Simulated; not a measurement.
# CH6Cl2GeSi: a spread of methods and bases, part 2 of 2

Gaussian basis; the settings change from run to run. Earlier steps stand in the parts before.

## 8. PBEsol/x2c-TZVPPall

Set apart from the defaults: D3(BJ) dispersion.

in.yaml

```yaml
crystal:
  periodic: [false, false, false]
  atoms:
    - {symbol: C, position_ang: [-1.733905, 0.420229, 0.561647]}
    - {symbol: Ge, position_ang: [-0.039297, 0.553615, -0.370407]}
    - {symbol: Si, position_ang: [1.660946, -1.086722, -0.052560]}
    - {symbol: Cl, position_ang: [-0.479774, 0.618252, -2.488284]}
    - {symbol: Cl, position_ang: [0.819315, 2.473748, 0.138992]}
    - {symbol: H, position_ang: [-2.231561, -0.510616, 0.287398]}
    - {symbol: H, position_ang: [-2.359475, 1.265354, 0.274287]}
    - {symbol: H, position_ang: [-1.563531, 0.443295, 1.638581]}
    - {symbol: H, position_ang: [2.042145, -1.110685, 1.382534]}
    - {symbol: H, position_ang: [2.821072, -0.710422, -0.894526]}
    - {symbol: H, position_ang: [1.129564, -2.413149, -0.457062]}
basis:
  gaussian: {orbitals: x2c-TZVPPall}
hamiltonian: {xc: {name: PBEsol}, dispersion: d3bj}
output: {forces: true}
```

Run with:

```console
dft run in.yaml --threads 2 --pin off --events-out ev --progress --plain --max-ram 32768MiB --backend cuda --devices 0, --max-vram 18GiB
```

What it wrote:

```text
Functional definition: PBEsol
  name "PBEsol"
  cite "Perdew et al., Phys. Rev. Lett. 100, 136406 (2008) doi:10.1103/PhysRevLett.100.136406"
  cite "Perdew, Burke & Ernzerhof, Phys. Rev. Lett. 77, 3865 (1996) doi:10.1103/PhysRevLett.77.3865"
  parent pbesol
  exchange = pbesol_x
  correlation = pbesol_c
1810 factors; their error is unknown
mean field evaluation 1: about -91134.4318 eV, gradient 6.9e1 eV
mean field evaluation 2: about -91119.2092 eV, gradient 9.7e1 eV
mean field evaluation 4: about -91143.9160 eV, gradient 8.3e0 eV
mean field evaluation 8: about -91144.0670 eV, gradient 2.1e-1 eV
mean field evaluation 16: about -91144.0391 eV, gradient 4.5e-4 eV
mean field -91144.03909300 eV, -3349.4816570190 hartree, gradient 1.9e-5 eV, S^2 0.000000; 0 other end points of the search recorded, 0 dependent functions left out
the calculation of the forces begins
reference -91144.03913983 eV, -3349.4816587403 hartree; 46, 46 occupied and 243, 243 virtual orbitals, 1810 factors
Total energy: -91144.19650973 eV, -3349.4874419771 hartree
Relativity: scalar
Atom 0 at    -1.733905     0.420229     0.561647 Å, force     0.187299     0.025952    -0.110914 eV/Å
Atom 1 at    -0.039297     0.553615    -0.370407 Å, force     0.011922    -0.163405     0.109543 eV/Å
Atom 2 at     1.660946    -1.086722    -0.052560 Å, force    -0.163515     0.176065    -0.043459 eV/Å
Atom 3 at    -0.479774     0.618252    -2.488284 Å, force    -0.021242    -0.000692    -0.086180 eV/Å
Atom 4 at     0.819315     2.473748     0.138992 Å, force     0.033867     0.078045     0.025230 eV/Å
Atom 5 at    -2.231561    -0.510616     0.287398 Å, force    -0.103887    -0.260609    -0.101566 eV/Å
Atom 6 at    -2.359475     1.265354     0.274287 Å, force    -0.143944     0.242257    -0.099858 eV/Å
Atom 7 at    -1.563531     0.443295     1.638581 Å, force     0.087288     0.012369     0.285053 eV/Å
Atom 8 at     2.042145    -1.110685     1.382534 Å, force     0.042080     0.002962     0.184676 eV/Å
Atom 9 at     2.821072    -0.710422    -0.894526 Å, force     0.145946     0.052349    -0.109408 eV/Å
Atom 10 at     1.129564    -2.413149    -0.457062 Å, force    -0.075814    -0.165293    -0.053118 eV/Å
Dipole moment:    -0.133538    -0.434747     0.373064 e Å
```

It took 6 s on 1 × H100 (card shared with other runs) with 2 threads of AMD EPYC 7R13, shared host; peak host memory 0.82 GiB.

Largest force 0.299 eV/Å, dipole 2.83 D.

## 9. B2GP-PLYP/def2-TZVP

Options: multiplicity 3, atoms shaken by 0.08 Å.

in.yaml

```yaml
crystal:
  periodic: [false, false, false]
  atoms:
    - {symbol: C, position_ang: [-1.609808, 0.484576, 0.447735]}
    - {symbol: Ge, position_ang: [0.096223, 0.471090, -0.399458]}
    - {symbol: Si, position_ang: [1.608373, -0.906060, -0.122368]}
    - {symbol: Cl, position_ang: [-0.506693, 0.643854, -2.472201]}
    - {symbol: Cl, position_ang: [0.888551, 2.370487, 0.029980]}
    - {symbol: H, position_ang: [-2.200699, -0.468495, 0.259136]}
    - {symbol: H, position_ang: [-2.429385, 1.247012, 0.175740]}
    - {symbol: H, position_ang: [-1.572775, 0.313611, 1.658743]}
    - {symbol: H, position_ang: [2.054746, -1.028232, 1.358914]}
    - {symbol: H, position_ang: [2.780924, -0.641748, -0.771038]}
    - {symbol: H, position_ang: [1.217875, -2.319534, -0.519081]}
basis:
  gaussian: {orbitals: def2-TZVP}
magnetization: {spin_polarized: true, initial_magnetization: 2}
hamiltonian: {xc: {name: B2GP-PLYP}}
output: {forces: true}
```

Run with:

```console
dft run in.yaml --threads 2 --pin off --events-out ev --progress --plain --max-ram 32768MiB --backend cpu
```

What it wrote:

```text
Functional definition: B2GP-PLYP
  name "B2GP-PLYP"
  cite "Karton, Tarnopolsky, Lamère, Schatz & Martin, J. Phys. Chem. A 112, 12868 (2008) doi:10.1021/jp801805p"
  cite "Becke, Phys. Rev. A 38, 3098 (1988) doi:10.1103/PhysRevA.38.3098"
  cite "Lee, Yang & Parr, Phys. Rev. B 37, 785 (1988) doi:10.1103/PhysRevB.37.785"
  parameter a = 0.65
  parameter c = 0.36
  exchange = (1 - a)*b88_x + a*exact_x
  correlation = (1 - c)*lyp_c + c*(mp2_os + mp2_ss)
1470 factors; integrals over basis functions are off by at most 1.2e-3 eV
mean field evaluation 1: about -90529.2453 eV, gradient 2.4e1 eV
mean field evaluation 2: about -90529.4369 eV, gradient 2.4e1 eV
mean field evaluation 4: about -90532.4199 eV, gradient 2.6e0 eV
mean field evaluation 8: about -90532.5234 eV, gradient 6.0e-1 eV
mean field evaluation 16: about -90532.5887 eV, gradient 2.1e-1 eV
mean field evaluation 32: about -90532.6089 eV, gradient 2.3e-2 eV
mean field evaluation 64: about -90532.6090 eV, gradient 2.0e-5 eV
mean field evaluation 96: about -90532.0530 eV, gradient 5.8e0 eV
mean field -90532.60902872 eV, -3327.0120165992 hartree, gradient 8.3e-6 eV, S^2 2.015715; 6 other end points of the search recorded, 0 dependent functions left out
25 core orbitals not correlated: weight in the atoms' cores, before any rotation towards them, 1.000 or more for the frozen orbitals, at most 0.000 for the correlated occupied ones
reference -90532.60918351 eV, -3327.0120222874 hartree; 22, 20 occupied and 179, 181 virtual orbitals, 1470 factors
second order -29.59668260 eV of doubles, -0.00000000 eV of singles
the calculation of the forces begins
Total energy: -90543.26398925 eV, -3327.4035791761 hartree
Atom 0 at    -1.609808     0.484576     0.447735 Å, force    -4.070032    -2.014395     3.424706 eV/Å
Atom 1 at     0.096223     0.471090    -0.399458 Å, force    -3.120246     2.977141     0.695753 eV/Å
Atom 2 at     1.608373    -0.906060    -0.122368 Å, force     2.103771    -5.117247     2.838212 eV/Å
Atom 3 at    -0.506693     0.643854    -2.472201 Å, force    -0.997828     0.269490    -2.674356 eV/Å
Atom 4 at     0.888551     2.370487     0.029980 Å, force     0.787662     0.974521     0.226483 eV/Å
Atom 5 at    -2.200699    -0.468495     0.259136 Å, force     1.032542     0.717745    -0.436506 eV/Å
Atom 6 at    -2.429385     1.247012     0.175740 Å, force     1.917980    -0.558703     0.326489 eV/Å
Atom 7 at    -1.572775     0.313611     1.658743 Å, force     0.379753     1.192246    -2.972528 eV/Å
Atom 8 at     2.054746    -1.028232     1.358914 Å, force     0.112232    -0.090469    -0.133318 eV/Å
Atom 9 at     2.780924    -0.641748    -0.771038 Å, force     2.207149     0.918973    -1.369764 eV/Å
Atom 10 at     1.217875    -2.319534    -0.519081 Å, force    -0.352984     0.730699     0.074829 eV/Å
Dipole moment:    -0.336581    -0.169882     0.145089 e Å
```

Wall time 2.1 min (2 threads of AMD EPYC 7R13, shared host); peak memory 1.2 GiB.

Largest force 6.218 eV/Å, dipole 1.94 D, ⟨S²⟩ 2.016.

## 10. LC-wPBE/cc-pVTZ-DK

Set apart from the defaults: a grid of angular degree 23, finite nuclei.

in.yaml

```yaml
crystal:
  periodic: [false, false, false]
  atoms:
    - {symbol: C, position_ang: [-1.733905, 0.420229, 0.561647]}
    - {symbol: Ge, position_ang: [-0.039297, 0.553615, -0.370407]}
    - {symbol: Si, position_ang: [1.660946, -1.086722, -0.052560]}
    - {symbol: Cl, position_ang: [-0.479774, 0.618252, -2.488284]}
    - {symbol: Cl, position_ang: [0.819315, 2.473748, 0.138992]}
    - {symbol: H, position_ang: [-2.231561, -0.510616, 0.287398]}
    - {symbol: H, position_ang: [-2.359475, 1.265354, 0.274287]}
    - {symbol: H, position_ang: [-1.563531, 0.443295, 1.638581]}
    - {symbol: H, position_ang: [2.042145, -1.110685, 1.382534]}
    - {symbol: H, position_ang: [2.821072, -0.710422, -0.894526]}
    - {symbol: H, position_ang: [1.129564, -2.413149, -0.457062]}
basis:
  gaussian: {orbitals: cc-pVTZ-DK, final_grid: {core_spheres: 8, valence_spheres: 7, degree: 23}, nuclear_model: gaussian}
hamiltonian: {xc: {name: LC-wPBE}}
output: {forces: true}
```

Launched as before.

What it wrote:

```text
Functional definition: LC-wPBE
  name "LC-wPBE"
  cite "Vydrov & Scuseria, J. Chem. Phys. 125, 234109 (2006) doi:10.1063/1.2409292"
  cite "Heyd & Scuseria, J. Chem. Phys. 120, 7274 (2004) doi:10.1063/1.1668634"
  cite "Ernzerhof & Perdew, J. Chem. Phys. 109, 3313 (1998) doi:10.1063/1.476928"
  cite "Perdew, Burke & Ernzerhof, Phys. Rev. Lett. 77, 3865 (1996) doi:10.1103/PhysRevLett.77.3865"
  parent pbe
  parameter omega = 0.4/bohr
  exchange = pbe_x_sr(omega) + exact_x_lr(omega)
  correlation = pbe_c
1723 factors; their error is unknown
481 factors; integrals over basis functions are off by at most 3.6e-5 eV
mean field evaluation 1: about -91248.5151 eV, gradient 4.0e1 eV
mean field evaluation 2: about -91250.1096 eV, gradient 3.2e1 eV
mean field evaluation 4: about -91251.9794 eV, gradient 1.5e0 eV
mean field evaluation 8: about -91251.9941 eV, gradient 2.6e-2 eV
mean field evaluation 16: about -91251.9385 eV, gradient 4.2e-5 eV
mean field -91251.93853767 eV, -3353.4468884738 hartree, gradient 1.3e-5 eV, S^2 0.000000; 0 other end points of the search recorded, 0 dependent functions left out
the calculation of the forces begins
reference -91251.93853767 eV, -3353.4468884741 hartree; 46, 46 occupied and 213, 213 virtual orbitals, 1723 factors
Total energy: -91251.93853767 eV, -3353.4468884741 hartree
Relativity: scalar
Atom 0 at    -1.733905     0.420229     0.561647 Å, force     0.265377     0.046891    -0.164300 eV/Å
Atom 1 at    -0.039297     0.553615    -0.370407 Å, force    -0.105478     0.002469     0.050431 eV/Å
Atom 2 at     1.660946    -1.086722    -0.052560 Å, force    -0.105502     0.117119    -0.030519 eV/Å
Atom 3 at    -0.479774     0.618252    -2.488284 Å, force     0.058257     0.012200     0.284100 eV/Å
Atom 4 at     0.819315     2.473748     0.138992 Å, force    -0.124163    -0.248312    -0.084836 eV/Å
Atom 5 at    -2.231561    -0.510616     0.287398 Å, force     0.042886     0.066452     0.012942 eV/Å
Atom 6 at    -2.359475     1.265354     0.274287 Å, force     0.047576    -0.066143     0.023177 eV/Å
Atom 7 at    -1.563531     0.443295     1.638581 Å, force    -0.003063     0.000808    -0.080086 eV/Å
Atom 8 at     2.042145    -1.110685     1.382534 Å, force    -0.028185     0.011999    -0.061856 eV/Å
Atom 9 at     2.821072    -0.710422    -0.894526 Å, force    -0.057765    -0.010061     0.035844 eV/Å
Atom 10 at     1.129564    -2.413149    -0.457062 Å, force     0.010059     0.066577     0.015104 eV/Å
Dipole moment:    -0.123646    -0.489013     0.406497 e Å
```

Run time: 7.5 s. Hardware: 2 threads of AMD EPYC 7R13, shared host; peak memory 0.7 GiB.

Largest force 0.316 eV/Å, dipole 3.11 D.

## 11. The runs in one table

```tsv
level	charge	multiplicity	geometry	functions	energy (eV)	time
PBE0/STO-3G	0	1	relaxed	56	-89533.937	3.7 s
rPW86-PBE/def2-TZVP	0	1	relaxed	226	-90634.237	36 s
wB97M-V/pcseg-2	-1	2	relaxed	259	-90574.671	7 min
r2SCAN/def2-mTZVP	0	1	relaxed, point charge	139	-90576.835	4 s
PBE0/pcseg-2	0	1	relaxed	259	-90561.956	7.5 s
RPA/pcseg-2	0	1	relaxed	259	-90501.050	11 s
PBEsol/x2c-TZVPPall	0	1	relaxed	289	-91144.197	6 s
B2GP-PLYP/def2-TZVP	0	3	shaken	226	-90543.264	2.1 min
LC-wPBE/cc-pVTZ-DK	0	1	relaxed	259	-91251.939	7.5 s
```

## 12. What came out

The summary covers parts 1 to 2.

```
                                         quantity                   value
                                             runs                       9
                                         quickest      PBE0/STO-3G, 3.7 s
                                          slowest  wB97M-V/pcseg-2, 7 min
spread of total energies, same state and geometry               1718.0 eV
                  dipole, same state and geometry          2.79 to 3.91 D
```

In words: wB97M-V/pcseg-2 took 114 times as long as PBE0/STO-3G. The jobs differ in tasks and options as well as level. The totals spread over 1718 eV; they can't be compared across methods or bases. Some of these runs are scalar-relativistic and others not, which shifts the totals of all-electron atoms past neon by eV; core potentials, where a basis has them, take the core out of the total altogether. At the PBE0-D4/def2-TZVP geometry and in the same state, runs without warnings or point charges leave forces up to 1.92 eV/Å (PBE0/STO-3G). At that geometry and state the dipole changes by 40 % between the lowest and highest value.
